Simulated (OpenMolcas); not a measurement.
**Nd³⁺ among point charges: CASSCF levels and susceptibility**

Aim: the splitting of the states of Nd³⁺ in the field of 12 point charges, its lowest levels with spin-orbit coupling and its magnetic susceptibility.

Method: state-averaged CASSCF, spin-orbit coupling by RASSI with atomic mean-field integrals. Code: OpenMolcas 26.06.

**1. What is computed**

* Species: Nd³⁺ (neodymium, Z = 60, 57 electrons)
* Basis: ANO-RCC-VTZP [8s7p5d3f2g1h], 104 functions
* Scalar Hamiltonian: DKH2, point nucleus
* Inactive shells: 1s 2s 2p 3s 3p 3d 4s 4p 4d 5s 5p
* Active space: 3 electrons in 7 orbitals (4f)
* Some configurations of this space: 4f³
* Orbitals: optimised for the highest spin of each parity, averaged over all roots

Outer shells as boxes (Hund's rule):

4f3
```
4f [↑ ][↑ ][↑ ][  ][  ][  ][  ]
```

The ion sits among 12 point charges of -0.5 e arranged as a cuboctahedron (Oh), 2.63 Å from the ion.

Each step is its own input file, run in one work folder so that later steps find the files of earlier ones. Labels, J, g values, rates, χT and fits are worked out afterwards by a script from the matrices that RASSI stores. The input lists half of the charges; inversion (Group=XYZ) makes the rest.

**2. Basis and integrals**

a.inp reads:

```
&GATEWAY
Coord
1

Nd 0.0 0.0 0.0
Basis=ANO-RCC-VTZP
Group=XYZ
NoMove
AngMom=0.0 0.0 0.0
AMFI
XField
6 Angstrom 0
1.859691 1.859691 0.000000 -0.500000
1.859691 -1.859691 0.000000 -0.500000
0.000000 1.859691 1.859691 -0.500000
0.000000 1.859691 -1.859691 -0.500000
1.859691 0.000000 1.859691 -0.500000
1.859691 0.000000 -1.859691 -0.500000
&SEWARD
```

On the command line:

```console
> OMP_NUM_THREADS=1 MOLCAS_MEM=2252 MOLCAS_PROJECT=a pymolcas a.inp > a.log
```

The program printed:

```text
Basis set label: ND.ANO-RCC...8S7P5D3F2G1H.

      Electronic valence basis set:
      ------------------
      Associated Effective Charge  60.000000 au
      Associated Actual Charge     60.000000 au
      Nuclear Model: Point charge

      Shell  nPrim  nBasis  Cartesian Spherical Contaminant
         s      25       8        X
         p      22       7        X
         d      15       5                 X
         f      11       3                 X
         g       4       2                 X
         h       2       1                 X
                  Relativistic Douglas-Kroll-Hess integrals:
                    - DKH order of Hamiltonian: 2
                    - DKH order of Properties : 0
                  Atomic mean-field integrals
```

**3. Reference wave functions, quartets of odd parity, 35 roots**

a.inp reads:

```
&RASSCF
FileOrb=start.orb
Symmetry=2
Spin=4
nActEl=3 0 0
Inactive=15 12
Ras2=0 7
CIRoot=35 35 1
SDav=35
CIMx=300
Iter=120 100
PrWF=0.3
OrbListing=Nothing
MaxOrb=0
>>> COPY $Project.JobIph JOB001
```

start.orb holds the contracted functions of the basis, ordered by shell, or the orbitals of the step before.

The program printed, cut to the lines that bear on the results:

```text
[...]
      Number of active orbitals                  7
[...]
      Spin quantum number                      1.5
[...]
      Active orbitals                            0   7
[...]
      Number of CSFs                            35
      Number of root(s) required                35
[...]
      Convergence after  9 iterations
[...]
      Natural orbitals and occupation numbers for root  1
      sym 2:   0.023664   0.838865   0.158201   0.205753   0.841590   0.771608   0.160318
      Natural orbitals and occupation numbers for root  2
      sym 2:   0.025367   0.765743   0.213163   0.842656   0.156230   0.163414   0.833426
      Natural orbitals and occupation numbers for root  3
      sym 2:   0.767165   0.156358   0.843100   0.024840   0.834213   0.163059   0.211266
::    RASSCF root number  1 Total energy:  -9618.36118127
::    RASSCF root number  2 Total energy:  -9618.36118127
::    RASSCF root number  3 Total energy:  -9618.36118127
[...]
::    RASSCF root number 27 Total energy:  -9618.25670353
::    RASSCF root number 28 Total energy:  -9618.25663582
::    RASSCF root number 29 Total energy:  -9618.25663582
::    RASSCF root number 30 Total energy:  -9618.25663582
```

**4. CASSCF: doublets of odd parity, 112 roots**

a.inp reads:

```
&RASSCF
FileOrb=start.orb
Symmetry=2
Spin=2
nActEl=3 0 0
Inactive=15 12
Ras2=0 7
CIRoot=112 112 1
SDav=112
CIMx=300
Iter=120 100
PrWF=0.3
OrbListing=Nothing
MaxOrb=0
CIOnly
>>> COPY $Project.JobIph JOB002
```

The program printed, cut to the lines that bear on the results:

```text
[...]
      Number of active orbitals                  7
[...]
      Spin quantum number                      0.5
[...]
      Active orbitals                            0   7
[...]
      Number of CSFs                           112
      Number of root(s) required               112
[...]
      Natural orbitals and occupation numbers for root  1
      sym 2:   0.440370   0.413605   0.485225   0.406742   0.424755   0.423193   0.406110
      Natural orbitals and occupation numbers for root  2
      sym 2:   0.406946   0.405959   0.413540   0.425044   0.440784   0.422627   0.485099
      Natural orbitals and occupation numbers for root  3
      sym 2:   0.405955   0.413533   0.440832   0.485085   0.406956   0.425048   0.422591
::    RASSCF root number  1 Total energy:  -9618.29577467
::    RASSCF root number  2 Total energy:  -9618.29577467
::    RASSCF root number  3 Total energy:  -9618.29577467
[...]
::    RASSCF root number 27 Total energy:  -9618.26256246
::    RASSCF root number 28 Total energy:  -9618.26256246
::    RASSCF root number 29 Total energy:  -9618.26250413
::    RASSCF root number 30 Total energy:  -9618.26243121
```

CIOnly: the orbitals of an earlier block are kept, and only the CI is solved.

**5. State interaction with spin-orbit coupling**

a.inp reads:

```
&RASSI
NrOfJobIphs=2 35 89
1 2 3 4 5 6 7 8 9 10 11 12 13 14 15 16 17 18 19 20 21 22 23 24 25 26 27
28 29 30 31 32 33 34 35
1 2 3 4 5 6 7 8 9 10 11 12 13 14 15 16 17 18 19 20 21 22 23 24 25 26 27
28 29 30 31 32 33 34 35 36 37 38 39 40 41 42 43 44 45 46 47 48 49 50 51
52 53 54 55 56 57 58 59 60 61 62 63 64 65 66 67 68 69 70 71 72 73 74 75
76 77 78 79 80 81 82 83 84 85 86 87 88 89
IphNames
JOB001
JOB002
EJob
SpinOrbit
DIPRint=1.0
SOCoupling=1000.0
Subsets=2
Property=9
'ANGMOM' 1 'ANGMOM' 2 'ANGMOM' 3 'MLTPL  1' 1 'MLTPL  1' 2 'MLTPL  1' 3
'AMFI' 1 'AMFI' 2 'AMFI' 3
SOProperty=3
'ANGMOM' 1 'ANGMOM' 2 'ANGMOM' 3
```

The program printed, cut to the lines that bear on the results:

```text
SPIN-FREE ENERGIES:
  (Shifted by EMIN (a.u.) =      -9618.3611812698)
 SF State       Relative EMIN(au)   Rel lowest level(eV)    D:o, cm**(-1)      L_eff
     1             0.0000000000        0.0000000000              0.0000         6.0
     2             0.0000000000        0.0000000000              0.0000         6.0
     3             0.0000000000        0.0000000000              0.0000         6.0
     4             0.0000915195        0.0024903723             20.0862         6.0
     5             0.0001016093        0.0027649295             22.3007         6.0
     6             0.0001016093        0.0027649295             22.3007         6.0
     7             0.0001016093        0.0027649295             22.3007         6.0
     8             0.0001665761        0.0045327672             36.5592         6.0
     9             0.0001665761        0.0045327672             36.5592         6.0
    10             0.0002818588        0.0076697690             61.8609         6.0
[...]
Eigenvalues of complex Hamiltonian:
   -----------------------------------
  (Shifted by EMIN (a.u.) =      -9618.3611812698)
 SO State       Relative EMIN(au)   Rel lowest level(eV)    D:o, cm**(-1)     J-value
     1            -0.0169073568        0.0000000003              0.0000         3.2
     2            -0.0169073568        0.0000000003              0.0000         3.2
     3            -0.0169073568        0.0000000000              0.0000         4.0
     4            -0.0169073568        0.0000000000              0.0000         4.0
     5            -0.0168566760        0.0013790953             11.1232         3.6
     6            -0.0168566760        0.0013790953             11.1232         3.6
     7            -0.0167491587        0.0043047897             34.7205         3.0
     8            -0.0167491587        0.0043047897             34.7205         3.0
     9            -0.0167491587        0.0043047895             34.7205         4.1
    10            -0.0167491587        0.0043047895             34.7205         4.1
    11            -0.0078065660        0.2476451328           1997.3927         4.4
[...]
```

These steps took 28 s in all on 1 thread, shared host.

States without spin-orbit coupling:

```
state  degeneracy  E (cm-1)  free-ion L (%)
  4T2           3         0         I (100)
  4A1           1        20         I (100)
  4T1           3        22         I (100)
   4E           2        37         I (100)
  4T2           3        62         I (100)
  4A2           1        86         I (100)
  2T1           3     14355         H (100)
   2E           2     14357         H (100)
  2T2           3     14372         H (100)
  2T1           3     14375         H (100)
  4T2           3     14579         F (100)
  4A2           1     14584         F (100)
  4A1           1     14593         S (100)
  4T1           3     14611         F (100)
  2T2           3     19112         G (100)
   2E           2     19114         G (100)
  2T1           3     19115         G (100)
  2A1           1     19117         G (100)
  2T1           3     21633         K (100)
   2E           2     21639         K (100)
  2T2           3     21644         K (100)
  2A2           1     21657         K (100)
  2T2           3     21673         K (100)
  2T1           3     21677         K (100)
```

With spin-orbit coupling:

| E (cm-1) | Degeneracy | Label | 2S+1 | J | abs mJ (%) | g |
| --- | --- | --- | --- | --- | --- | --- |
| 0.0 | 4 | Γ8 | 4 | 4.50 | 7/2 (48) |  |
| 11.1 | 2 | Γ6 | 4 | 4.50 | 1/2 (58) | 2.68 2.68 2.68 |
| 34.7 | 4 | Γ8 | 4 | 4.50 | 9/2 (31) |  |
| 1997 | 2 | Γ6 | 4 | 5.50 | 7/2 (73) | 3.54 3.54 3.54 |
| 1998 | 4 | Γ8 | 4 | 5.50 | 9/2 (43) |  |
| 2013 | 4 | Γ8 | 4 | 5.50 | 1/2 (43) |  |
| 2016 | 2 | Γ7 | 4 | 5.50 | 3/2 (46) | 3.56 3.56 3.56 |
| 4147 | 2 | Γ7 | 4 | 6.50 | 11/2 (44) | 4.64 4.64 4.64 |
| 4148 | 2 | Γ6 | 4 | 6.50 | 9/2 (69) | 5.53 5.53 5.53 |
| 4150 | 4 | Γ8 | 4 | 6.50 | 7/2 (27) |  |
| 4167 | 4 | Γ8 | 4 | 6.50 | 1/2 (36) |  |
| 4173 | 2 | Γ7 | 4 | 6.50 | 5/2 (37) | 5.41 5.41 5.41 |
| 6397 | 2 | Γ7 | 4 | 7.50 | 13/2 (40) | 6.78 6.78 6.78 |
| 6408 | 4 | Γ8 | 4 | 7.50 | 11/2 (38) |  |
| 6419 | 4 | Γ8 | 4 | 7.50 | 9/2 (45) |  |
| 6435 | 2 | Γ6 | 4 | 7.50 | 1/2 (52) | 6.00 6.00 6.00 |
| 6453 | 4 | Γ8 | 4 | 7.50 | 15/2 (28) |  |
| 15798 | 4 | Γ8 | 2 | 4.47 | 5/2 (41) |  |
| 15807 | 4 | Γ8 | 2 | 4.49 | 3/2 (41) |  |
| 15824 | 2 | Γ6 | 2 | 4.50 | 1/2 (58) | 3.51 3.51 3.51 |
| 15832 | 4 | Γ8 | 4 | 1.60 | 3/2 (50) |  |
| 16948 | 4 | Γ8 | 4 | 2.50 | 1/2 (50) |  |
| 16956 | 2 | Γ7 | 4 | 2.50 | 3/2 (83) | 1.68 1.68 1.68 |
| 17844 | 4 | Γ8 | 4 | 1.50 | 1/2 (50) |  |

The table of states holds 24 of 49 computed; the rest, higher up, is left out. Principal g values are given for doublets only; a zero marks a field direction without first-order Zeeman splitting.

Powder χT (cm³ K/mol): 1.22 at 2 K, 1.29 at 5 K, 1.39 at 10 K, 1.51 at 20 K, 1.63 at 50 K, 1.66 at 100 K, 1.67 at 150 K, 1.68 at 200 K, 1.69 at 250 K, 1.70 at 300 K.

Stevens parameters of the J = 9/2 multiplet, 35 cm⁻¹ wide (cm⁻¹): B40 = 5.203e-03, B44 = 2.601e-02, B60 = 1.070e-04, B64 = -2.248e-03.

**6. Summary of results**

| quantity | value |
| --- | --- |
| method | CASSCF |
| spin-free ground state | 4T2, 3-fold in its orbital part |
| first state of the same spin within the active space | 4A1 at 20.1 cm⁻¹ |
| lowest level | 4-fold Γ8 |
| next level | 11.1 cm⁻¹ |
| χT at 300 K | 1.70 cm³ K/mol |
| effective moment at 300 K | 3.69 μB |

**Reading.** The spin-free ground state (4T2) comes to 100 % from free-ion I terms and keeps the highest spin of the shell. The doublets rest on orbitals optimised for another spin in at least one step, which raises them against the optimised states. Not all states of the active space went into the spin-orbit step. High states of lower spin are left out of the spin-orbit mixing, and CASSCF puts spin-flip levels too high. Point charges carry no covalency, so the field is a model and not that of real ligands.
